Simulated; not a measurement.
# GeC+ (doublet): correlated methods under varied settings, part 2 of 2

Gaussian basis; the settings change from run to run. Earlier steps stand in the parts before.

## Step 6: BCCD(T) on UHF/6-31G

File in.yaml:

```yaml
crystal:
  periodic: [false, false, false]
  atoms:
    - {symbol: Ge, position_ang: [0.000000, 0.000000, 0.000000]}
    - {symbol: C, position_ang: [0.000000, 0.000000, 1.942200]}
basis:
  gaussian: {orbitals: 6-31G}
total_charge: 1
magnetization: {spin_polarized: true, initial_magnetization: 1}
correlation: {method: bccd_t, electrons: all, diis_vectors: 12}
output: {forces: true}
```

The run is started by

```sh
$ dft run in.yaml --threads 1 --pin off --events-out ev --progress --plain --max-ram 2393MiB
```

What it wrote:

```text
Functional definition: HF
  name "HF"
  cite "Fock, Z. Phys. 61, 126 (1930) doi:10.1007/BF01340294"
  parent pbe
  exchange = exact_x
  correlation = 0
377 factors; integrals over basis functions are off by at most 5.4e-4 eV
mean field evaluation 1: about -57475.8387 eV, gradient 2.1e1 eV
mean field evaluation 2: about -57475.8416 eV, gradient 2.1e1 eV
mean field evaluation 4: about -57479.4533 eV, gradient 2.3e0 eV
mean field evaluation 8: about -57479.5882 eV, gradient 1.3e0 eV
mean field evaluation 16: about -57481.1405 eV, gradient 5.2e-3 eV
mean field evaluation 32: about -57481.1412 eV, gradient 1.4e-2 eV
mean field evaluation 64: about -57481.9028 eV, gradient 1.8e-1 eV
mean field evaluation 96: about -57479.6242 eV, gradient 1.1e-4 eV
mean field evaluation 128: about -57481.1412 eV, gradient 3.1e-6 eV
mean field evaluation 160: about -57481.1122 eV, gradient 1.4e-4 eV
mean field evaluation 192: about -57481.1122 eV, gradient 7.2e-5 eV
mean field evaluation 224: about -57481.8114 eV, gradient 7.3e-1 eV
mean field evaluation 256: about -57481.7202 eV, gradient 2.6e-2 eV
mean field evaluation 288: about -57481.6087 eV, gradient 4.9e-2 eV
mean field evaluation 320: about -57481.9021 eV, gradient 3.5e-2 eV
mean field evaluation 352: about -57481.4643 eV, gradient 9.9e-1 eV
mean field evaluation 384: about -57480.5986 eV, gradient 2.3e-4 eV
mean field evaluation 416: about -57481.9014 eV, gradient 6.8e-2 eV
mean field evaluation 448: about -57481.9038 eV, gradient 1.0e-3 eV
mean field evaluation 480: about -57481.0139 eV, gradient 3.1e-1 eV
mean field evaluation 512: about -57481.1122 eV, gradient 5.3e-3 eV
mean field evaluation 544: about -57480.5986 eV, gradient 6.4e-4 eV
mean field evaluation 576: about -57480.7786 eV, gradient 1.5e-1 eV
mean field evaluation 608: about -57480.5039 eV, gradient 1.1e0 eV
mean field evaluation 640: about -57480.3193 eV, gradient 1.2e0 eV
mean field evaluation 672: about -57480.7609 eV, gradient 1.0e0 eV
mean field evaluation 704: about -57480.7791 eV, gradient 3.3e-2 eV
mean field evaluation 736: about -57480.7791 eV, gradient 5.4e-3 eV
mean field evaluation 768: about -57481.1290 eV, gradient 2.6e-1 eV
mean field evaluation 800: about -57477.5285 eV, gradient 6.2e0 eV
mean field evaluation 832: about -57481.6900 eV, gradient 3.4e-1 eV
mean field evaluation 864: about -57481.5931 eV, gradient 6.2e-1 eV
mean field evaluation 896: about -57479.1340 eV, gradient 9.6e-4 eV
mean field evaluation 928: about -57480.5278 eV, gradient 2.9e-1 eV
mean field evaluation 960: about -57478.5308 eV, gradient 1.7e0 eV
mean field evaluation 992: about -57479.2186 eV, gradient 6.0e0 eV
mean field evaluation 1024: about -57475.5468 eV, gradient 1.2e1 eV
mean field evaluation 1056: about -57476.6737 eV, gradient 7.6e0 eV
mean field evaluation 1088: about -57481.7198 eV, gradient 1.2e-1 eV
mean field evaluation 1120: about -57481.6913 eV, gradient 3.4e-1 eV
mean field evaluation 1152: about -57481.5122 eV, gradient 1.2e0 eV
mean field evaluation 1184: about -57481.1373 eV, gradient 3.9e-1 eV
mean field evaluation 1216: about -57480.7791 eV, gradient 9.3e-3 eV
mean field evaluation 1248: about -57477.0864 eV, gradient 1.0e1 eV
mean field evaluation 1280: about -57479.1020 eV, gradient 1.2e0 eV
mean field evaluation 1312: about -57477.6956 eV, gradient 5.5e-4 eV
mean field evaluation 1344: about -57480.4514 eV, gradient 2.1e0 eV
mean field evaluation 1376: about -57481.7203 eV, gradient 3.6e-4 eV
mean field evaluation 1408: about -57481.8915 eV, gradient 3.6e-1 eV
mean field evaluation 1440: about -57481.9038 eV, gradient 9.4e-4 eV
mean field evaluation 1472: about -57481.1129 eV, gradient 8.9e-2 eV
mean field evaluation 1504: about -57480.7791 eV, gradient 2.1e-4 eV
mean field evaluation 1536: about -57481.1420 eV, gradient 1.2e-1 eV
mean field evaluation 1568: about -57481.6090 eV, gradient 5.5e-3 eV
mean field evaluation 1600: about -57480.7791 eV, gradient 2.1e-3 eV
mean field evaluation 1632: about -57480.5287 eV, gradient 2.1e-4 eV
mean field -57481.90378129 eV, -2112.4210013286 hartree, gradient 2.0e-6 eV, S^2 1.845843; 26 other end points of the search recorded, 0 dependent functions left out
determinant -57481.90378129 eV, -2112.4210013286 hartree, with singles and doubles -57489.88185341 eV, -2112.7141900712 hartree
determinant -57481.72026560 eV, -2112.4142572514 hartree, with singles and doubles -57489.90451652 eV, -2112.7150229253 hartree
determinant -57481.60895143 eV, -2112.4101665310 hartree, with singles and doubles -57489.83709060 eV, -2112.7125450684 hartree
determinant -57481.14123126 eV, -2112.3929781319 hartree, with singles and doubles -57488.86242989 eV, -2112.6767269480 hartree
determinant -57481.11224025 eV, -2112.3919127321 hartree, with singles and doubles -57489.14118219 eV, -2112.6869709060 hartree
determinant -57481.02620617 eV, -2112.3887510377 hartree, with singles and doubles -57489.07407961 eV, -2112.6845049317 hartree
determinant -57480.94825434 eV, -2112.3858863610 hartree, with singles and doubles -57488.97127942 eV, -2112.6807270943 hartree
determinant -57480.59863692 eV, -2112.3730381576 hartree, with singles and doubles -57489.15041559 eV, -2112.6873102272 hartree
determinant -57480.52874983 eV, -2112.3704698546 hartree, with singles and doubles -57489.16111044 eV, -2112.6877032559 hartree
determinant -57480.39762929 eV, -2112.3656512637 hartree, with singles and doubles -57488.86389775 eV, -2112.6767808908 hartree
determinant -57479.13398885 eV, -2112.3192133338 hartree, with singles and doubles -57486.54303118 eV, -2112.5914906173 hartree
determinant -57478.71634576 eV, -2112.3038652335 hartree, with singles and doubles -57486.53093890 eV, -2112.5910462344 hartree
determinant -57481.90378129 eV, -2112.4210013286 hartree, with singles and doubles -57490.05997423 eV, -2112.7207358908 hartree
determinant -57481.72026560 eV, -2112.4142572514 hartree, with singles and doubles -57490.09278926 eV, -2112.7219418207 hartree
determinant -57481.60895143 eV, -2112.4101665310 hartree, with singles and doubles -57490.06044588 eV, -2112.7207532237 hartree
reference -57481.72026560 eV, -2112.4142572514 hartree; 19, 18 occupied and 19, 20 virtual orbitals, 377 factors
second order -7.73899941 eV of doubles, -0.00000000 eV of singles
cycle   1  -8.37724307 eV  change   -4.7e-3 eV  update   2.8e-2
cycle   2  -8.37518328 eV  change    2.1e-3 eV  update   1.3e-2
cycle   3  -8.36601202 eV  change    9.2e-3 eV  update   9.1e-3
cycle   4  -8.35875579 eV  change    7.3e-3 eV  update   5.7e-3
cycle   5  -8.36055963 eV  change   -1.8e-3 eV  update   3.1e-3
cycle   6  -8.35866937 eV  change    1.9e-3 eV  update   1.9e-3
cycle   7  -8.35770975 eV  change    9.6e-4 eV  update   1.3e-3
cycle   8  -8.35529772 eV  change    2.4e-3 eV  update   9.6e-4
cycle   9  -8.35328658 eV  change    2.0e-3 eV  update   7.4e-4
cycle  10  -8.35081777 eV  change    2.5e-3 eV  update   4.7e-4
cycle  11  -8.34995217 eV  change    8.7e-4 eV  update   2.5e-4
cycle  12  -8.34941391 eV  change    5.4e-4 eV  update   1.6e-4
cycle  13  -8.34907396 eV  change    3.4e-4 eV  update   1.2e-4
cycle  14  -8.34873309 eV  change    3.4e-4 eV  update   8.1e-5
cycle  15  -8.34856751 eV  change    1.7e-4 eV  update   4.5e-5
cycle  16  -8.34852686 eV  change    4.1e-5 eV  update   2.4e-5
cycle  17  -8.34849864 eV  change    2.8e-5 eV  update   1.3e-5
cycle  18  -8.34849333 eV  change    5.3e-6 eV  update   6.2e-6
cycle  19  -8.34848835 eV  change    5.0e-6 eV  update   2.9e-6
perturbative correction -0.51360549 eV, -0.0188746537 hartree
WARN: in the space of 8 natural orbitals, full CI finds another state of this spin 0.159 eV below this run's state, or below the method's energy where it doesn't find this run's state
WARN: the results are in doubt because among natural orbitals full CI differs from the method by +1.336 eV
the calculation of the forces begins
Total energy: -57490.58235944 eV, -2112.7399331931 hartree
Atom 0 at     0.000000     0.000000     0.000000 Å, force     0.000000    -0.000000    -0.205335 eV/Å
Atom 1 at     0.000000     0.000000     1.942200 Å, force    -0.000000     0.000000     0.205335 eV/Å
Dipole moment:     0.000000     0.000000    -0.126471 e Å
In doubt: among natural orbitals full CI differs from the method by +1.336 eV
```

Run time: 56 s. Hardware: 1 thread of Arm Neoverse V2, shared host; peak memory 0.26 GiB.

From the report: ⟨S²⟩ of the determinant 1.767 (pure doublet: 0.75); correlation -8.8621 eV; largest double amplitude 0.27. The determinant is far from a pure spin state, so its energy mixes those of several spin states (harmless only where they are near-degenerate, as at dissociation). The program marks this result as in doubt; its last lines say why.

## Step 7: CCSD on UHF/cc-pVTZ

File in.yaml:

```yaml
crystal:
  periodic: [false, false, false]
  atoms:
    - {symbol: Ge, position_ang: [0.000000, 0.000000, 0.000000]}
    - {symbol: C, position_ang: [0.000000, 0.000000, 1.942200]}
basis:
  gaussian: {orbitals: cc-pVTZ}
total_charge: 1
magnetization: {spin_polarized: true, initial_magnetization: 1}
correlation: {method: ccsd, electrons: outside_noble_gas}
accuracy: high
```

The command is unchanged.

What it wrote:

```text
Functional definition: HF
  name "HF"
  cite "Fock, Z. Phys. 61, 126 (1930) doi:10.1007/BF01340294"
  parent pbe
  exchange = exact_x
  correlation = 0
985 factors; integrals over basis functions are off by at most 4.1e-9 eV
mean field evaluation 1: about -57485.9760 eV, gradient 2.3e1 eV
mean field evaluation 2: about -57486.0687 eV, gradient 2.3e1 eV
mean field evaluation 4: about -57490.2010 eV, gradient 2.6e0 eV
mean field evaluation 8: about -57490.4839 eV, gradient 1.3e0 eV
mean field evaluation 16: about -57491.6949 eV, gradient 5.0e-4 eV
mean field evaluation 32: about -57491.6877 eV, gradient 2.8e-1 eV
mean field evaluation 64: about -57490.7305 eV, gradient 3.0e-5 eV
mean field evaluation 96: about -57492.9777 eV, gradient 6.3e-4 eV
mean field evaluation 128: about -57490.4361 eV, gradient 2.7e-2 eV
mean field evaluation 160: about -57490.7347 eV, gradient 1.9e0 eV
mean field evaluation 192: about -57488.9601 eV, gradient 1.6e1 eV
mean field evaluation 224: about -57492.7650 eV, gradient 1.4e-8 eV
mean field evaluation 256: about -57490.3219 eV, gradient 1.0e1 eV
mean field evaluation 288: about -57491.1811 eV, gradient 7.5e0 eV
mean field evaluation 320: about -57492.7951 eV, gradient 6.9e-1 eV
mean field evaluation 352: about -57484.8794 eV, gradient 1.9e1 eV
mean field evaluation 384: about -57492.8119 eV, gradient 1.8e0 eV
mean field evaluation 416: about -57492.9029 eV, gradient 1.2e0 eV
mean field evaluation 448: about -57491.8655 eV, gradient 1.0e0 eV
mean field evaluation 480: about -57491.8754 eV, gradient 1.3e-2 eV
mean field evaluation 512: about -57492.7774 eV, gradient 6.9e-1 eV
mean field evaluation 544: about -57487.3373 eV, gradient 1.2e1 eV
mean field evaluation 576: about -57491.7971 eV, gradient 4.3e-1 eV
mean field evaluation 608: about -57492.1347 eV, gradient 1.8e0 eV
mean field evaluation 640: about -57491.3500 eV, gradient 6.7e0 eV
mean field evaluation 672: about -57491.7325 eV, gradient 5.5e-1 eV
mean field evaluation 704: about -57491.8754 eV, gradient 1.3e-3 eV
mean field evaluation 736: about -57492.9776 eV, gradient 1.4e-2 eV
mean field evaluation 768: about -57491.8693 eV, gradient 6.3e-2 eV
mean field evaluation 800: about -57492.9777 eV, gradient 9.1e-3 eV
mean field evaluation 832: about -57491.8820 eV, gradient 4.4e-2 eV
mean field evaluation 864: about -57491.8750 eV, gradient 3.9e-2 eV
mean field evaluation 896: about -57491.0246 eV, gradient 1.0e1 eV
mean field evaluation 928: about -57491.2807 eV, gradient 1.6e0 eV
mean field evaluation 960: about -57491.4852 eV, gradient 8.1e-1 eV
mean field evaluation 992: about -57491.1160 eV, gradient 1.8e0 eV
mean field evaluation 1024: about -57491.3746 eV, gradient 1.4e0 eV
mean field evaluation 1056: about -57491.7913 eV, gradient 1.1e0 eV
mean field evaluation 1088: about -57490.0252 eV, gradient 3.6e-1 eV
mean field evaluation 1120: about -57488.8019 eV, gradient 1.0e1 eV
mean field evaluation 1152: about -57491.8754 eV, gradient 8.6e-4 eV
mean field evaluation 1184: about -57491.6345 eV, gradient 1.1e1 eV
mean field evaluation 1216: about -57492.7619 eV, gradient 1.4e-1 eV
mean field evaluation 1248: about -57490.0377 eV, gradient 5.6e-2 eV
mean field evaluation 1280: about -57491.4239 eV, gradient 7.7e-1 eV
mean field evaluation 1312: about -57489.3333 eV, gradient 2.2e0 eV
mean field evaluation 1344: about -57489.6663 eV, gradient 1.5e-1 eV
mean field evaluation 1376: about -57489.4003 eV, gradient 6.8e-1 eV
mean field evaluation 1408: about -57487.7971 eV, gradient 1.3e1 eV
mean field evaluation 1440: about -57486.5713 eV, gradient 1.1e1 eV
mean field evaluation 1472: about -57487.1670 eV, gradient 2.6e-1 eV
mean field evaluation 1504: about -57487.1668 eV, gradient 2.0e-4 eV
mean field evaluation 1536: about -57486.0651 eV, gradient 1.9e1 eV
mean field evaluation 1568: about -57492.6087 eV, gradient 8.2e-1 eV
mean field evaluation 1600: about -57492.9625 eV, gradient 4.9e-1 eV
mean field evaluation 1632: about -57492.7449 eV, gradient 1.0e-3 eV
mean field evaluation 1664: about -57491.7616 eV, gradient 8.9e-1 eV
mean field evaluation 1696: about -57491.8734 eV, gradient 2.8e-1 eV
mean field evaluation 1728: about -57491.8752 eV, gradient 6.2e-2 eV
mean field evaluation 1760: about -57489.6979 eV, gradient 1.1e0 eV
mean field evaluation 1792: about -57490.2457 eV, gradient 2.0e0 eV
mean field evaluation 1824: about -57492.6749 eV, gradient 7.7e-1 eV
mean field evaluation 1856: about -57492.7648 eV, gradient 6.2e-2 eV
mean field evaluation 1888: about -57487.3570 eV, gradient 1.2e1 eV
mean field evaluation 1920: about -57489.9678 eV, gradient 9.2e0 eV
mean field evaluation 1952: about -57491.8824 eV, gradient 1.6e-2 eV
mean field evaluation 1984: about -57491.8247 eV, gradient 4.4e-1 eV
mean field evaluation 2016: about -57492.9757 eV, gradient 2.3e-1 eV
mean field evaluation 2048: about -57491.2478 eV, gradient 1.7e0 eV
mean field evaluation 2080: about -57488.0412 eV, gradient 8.5e0 eV
mean field evaluation 2112: about -57492.4567 eV, gradient 1.5e0 eV
mean field evaluation 2144: about -57492.1177 eV, gradient 1.8e0 eV
mean field evaluation 2176: about -57487.4362 eV, gradient 1.5e1 eV
mean field evaluation 2208: about -57487.3435 eV, gradient 1.3e1 eV
mean field evaluation 2240: about -57491.8600 eV, gradient 1.1e0 eV
mean field evaluation 2272: about -57492.7449 eV, gradient 9.0e-4 eV
mean field evaluation 2304: about -57491.8754 eV, gradient 5.2e-4 eV
mean field evaluation 2336: about -57491.4190 eV, gradient 7.2e-2 eV
mean field evaluation 2368: about -57487.6545 eV, gradient 5.9e-4 eV
mean field evaluation 2400: about -57489.4679 eV, gradient 3.2e-1 eV
mean field evaluation 2432: about -57489.4066 eV, gradient 6.5e-1 eV
mean field evaluation 2464: about -57490.0379 eV, gradient 9.2e-4 eV
mean field evaluation 2496: about -57491.6831 eV, gradient 1.2e1 eV
mean field evaluation 2528: about -57492.7650 eV, gradient 6.9e-3 eV
mean field evaluation 2560: about -57491.7824 eV, gradient 1.1e0 eV
mean field evaluation 2592: about -57491.4189 eV, gradient 3.8e-3 eV
mean field evaluation 2624: about -57489.7394 eV, gradient 1.2e1 eV
mean field evaluation 2656: about -57487.7143 eV, gradient 1.8e1 eV
mean field evaluation 2688: about -57491.2442 eV, gradient 1.1e0 eV
mean field evaluation 2720: about -57491.7143 eV, gradient 5.5e-1 eV
mean field -57492.97769333 eV, -2112.8279600901 hartree, gradient 1.5e-8 eV, S^2 1.854544; 28 other end points of the search recorded, 0 dependent functions left out
determinant -57492.97769333 eV, -2112.8279600901 hartree, with singles and doubles -57497.54626943 eV, -2112.9958521650 hartree
determinant -57492.76503420 eV, -2112.8201450111 hartree, with singles and doubles -57497.56448409 eV, -2112.9965215415 hartree
determinant -57492.74494916 eV, -2112.8194068993 hartree, with singles and doubles -57497.52759369 eV, -2112.9951658440 hartree
determinant -57491.88246021 eV, -2112.7877110152 hartree, with singles and doubles -57496.79173355 eV, -2112.9681234827 hartree
determinant -57491.69487983 eV, -2112.7808175633 hartree, with singles and doubles -57496.21708366 eV, -2112.9470054889 hartree
determinant -57491.45339599 eV, -2112.7719431959 hartree, with singles and doubles -57496.79021388 eV, -2112.9680676358 hartree
determinant -57491.41892562 eV, -2112.7706764333 hartree, with singles and doubles -57496.86681151 eV, -2112.9708825469 hartree
determinant -57491.19211160 eV, -2112.7623411717 hartree, with singles and doubles -57496.54146491 eV, -2112.9589262801 hartree
determinant -57490.73054708 eV, -2112.7453789886 hartree, with singles and doubles -57496.15365880 eV, -2112.9446746681 hartree
determinant -57490.03785229 eV, -2112.7199229246 hartree, with singles and doubles -57494.24914885 eV, -2112.8746852183 hartree
determinant -57489.66668004 eV, -2112.7062825959 hartree, with singles and doubles -57494.15172656 eV, -2112.8711050153 hartree
determinant -57492.97769333 eV, -2112.8279600901 hartree, with singles and doubles -57497.51657768 eV, -2112.9947610131 hartree
determinant -57492.76503420 eV, -2112.8201450111 hartree, with singles and doubles -57497.52314869 eV, -2112.9950024933 hartree
determinant -57492.74494916 eV, -2112.8194068993 hartree, with singles and doubles -57497.48755633 eV, -2112.9936944981 hartree
determinant -57491.87538246 eV, -2112.7874509127 hartree, with singles and doubles -57496.96535984 eV, -2112.9745041313 hartree
determinant -57491.80095778 eV, -2112.7847158562 hartree, with singles and doubles -57496.88516219 eV, -2112.9715569219 hartree
determinant -57490.43614418 eV, -2112.7345598814 hartree, with singles and doubles -57496.48903271 eV, -2112.9569994319 hartree
15 core orbitals not correlated: weight in the atoms' cores, before any rotation towards them, 0.999 or more for the frozen orbitals, at most 0.001 for the correlated occupied ones
reference -57492.97769333 eV, -2112.8279600901 hartree; 4, 3 occupied and 54, 55 virtual orbitals, 985 factors
second order -3.46111839 eV of doubles, -0.00000000 eV of singles
cycle   1  -4.53888456 eV  change   -2.2e-7 eV  update   5.8e-6
cycle   2  -4.53888409 eV  change    4.7e-7 eV  update   5.3e-6
cycle   3  -4.53888523 eV  change   -1.1e-6 eV  update   4.4e-6
cycle   4  -4.53888648 eV  change   -1.3e-6 eV  update   3.2e-6
cycle   5  -4.53888724 eV  change   -7.6e-7 eV  update   2.0e-6
cycle   6  -4.53888692 eV  change    3.2e-7 eV  update   1.1e-6
cycle   7  -4.53888674 eV  change    1.8e-7 eV  update   6.6e-7
cycle   8  -4.53888642 eV  change    3.1e-7 eV  update   4.8e-7
cycle   9  -4.53888645 eV  change   -2.4e-8 eV  update   3.2e-7
cycle  10  -4.53888635 eV  change    1.0e-7 eV  update   2.0e-7
cycle  11  -4.53888637 eV  change   -2.4e-8 eV  update   1.1e-7
cycle  12  -4.53888636 eV  change    1.4e-8 eV  update   8.8e-8
cycle  13  -4.53888635 eV  change    6.4e-9 eV  update   7.6e-8
cycle  14  -4.53888635 eV  change   -2.9e-9 eV  update   6.2e-8
cycle  15  -4.53888635 eV  change    4.1e-9 eV  update   5.8e-8
cycle  16  -4.53888645 eV  change   -1.0e-7 eV  update   1.2e-7
cycle  17  -4.53888650 eV  change   -5.1e-8 eV  update   7.3e-8
cycle  18  -4.53888657 eV  change   -6.3e-8 eV  update   5.1e-8
cycle  19  -4.53888662 eV  change   -5.1e-8 eV  update   4.0e-8
cycle  20  -4.53888667 eV  change   -4.8e-8 eV  update   2.9e-8
cycle  21  -4.53888670 eV  change   -3.7e-8 eV  update   2.0e-8
cycle  22  -4.53888671 eV  change   -8.8e-9 eV  update   1.2e-8
cycle  23  -4.53888672 eV  change   -9.0e-9 eV  update   8.0e-9
cycle  24  -4.53888672 eV  change  -8.2e-10 eV  update   4.1e-9
cycle  25  -4.53888672 eV  change   2.3e-10 eV  update   2.6e-9
cycle  26  -4.53888672 eV  change   3.7e-10 eV  update   2.0e-9
cycle  27  -4.53888672 eV  change   8.2e-10 eV  update   1.4e-9
cycle  28  -4.53888672 eV  change   5.0e-10 eV  update   1.0e-9
cycle  29  -4.53888672 eV  change   5.3e-10 eV  update  6.9e-10
WARN: the results are in doubt because among natural orbitals full CI differs from the method by +0.781 eV
Total energy: -57497.51658005 eV, -2112.9947611005 hartree
In doubt: among natural orbitals full CI differs from the method by +0.781 eV
```

It took 96 s on 1 thread of Arm Neoverse V2, shared host; peak memory 0.31 GiB.

From the report: ⟨S²⟩ of the determinant 1.855 (pure doublet: 0.75); correlation -4.5389 eV; T1 0.048; largest double amplitude 0.09. The determinant is far from a pure spin state, so its energy mixes those of several spin states (harmless only where they are near-degenerate, as at dissociation). Mind the lines of doubt at the end of the log.

## Step 8: The runs in one table

 † marks a result that the program doubts.

```tsv
level	correlated	functions	energy (eV)	time
BCCD/6-31G (on B3LYP orbitals) †	outside noble gas	38	-57483.8767	11 s
MRCISD+Q(7,6)/6-31G (lowest root of an average, relativity set)	valence	38	-57961.2461	2.6 s
CASCI(5,4)/6-31G		38	-57480.8668	2.4 s
MP2 on ROHF/def2-mTZVP	outside noble gas	55	-57494.0289	9 s
BCCD(T) on UHF/6-31G †	all	38	-57490.5824	56 s
CCSD on UHF/cc-pVTZ †	outside noble gas	73	-57497.5166	96 s
```

## Step 9: Results

This closing draws on all 2 parts.

```
quantity                        value
    runs                            6
quickest      CASCI(5,4)/6-31G, 2.4 s
 slowest  CCSD on UHF/cc-pVTZ †, 96 s
```

What this shows: Total energies in different bases, with other cores or another treatment of relativity can't be set against each other. CCSD on UHF/cc-pVTZ † took 39 times as long as CASCI(5,4)/6-31G; the jobs differ in more than the method.
